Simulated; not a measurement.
A run of the program:

File input.yaml:

```yaml
crystal:
  lattice:
    - [2.7094150211, 0.0, 0.0]
    - [-1.3547075106, 2.3464222377, 0.0]
    - [0.0, 0.0, 4.2983681]
  atoms:
    - { symbol: Rh, position: [0.645562, 0.349114, -0.004777] }
    - { symbol: Ru, position: [0.004911, -0.001117, 0.500326] }
hamiltonian:
  xc: pbe
  pseudopotentials: { kind: paw }
kpoints:
  mp_grid: { grid: [11, 11, 6] }
scf:
  occupations: { method: fermi_dirac, width: 0.05 }
output:
  forces: true
  stress: true
  eigenvalues: true
```

Potentials or basis: built-in PAW.

Run with:

```sh
$ dft run input.yaml --threads 2 --pin off --max-ram 5120MiB --backend cpu --events-out ev --progress --plain --runs-dir out
```

Hardware: 2 threads of Intel(R) Xeon(R) Processor @ 2.70GHz, with other jobs on the host.

Estimate the wall time of this run.

Run time: 7.1 s on 2 threads of Intel(R) Xeon(R) Processor @ 2.70GHz (shared host), peak memory 0.52 GiB. Counts: scf iterations 7, plane waves 537, k points 364, bands 21.
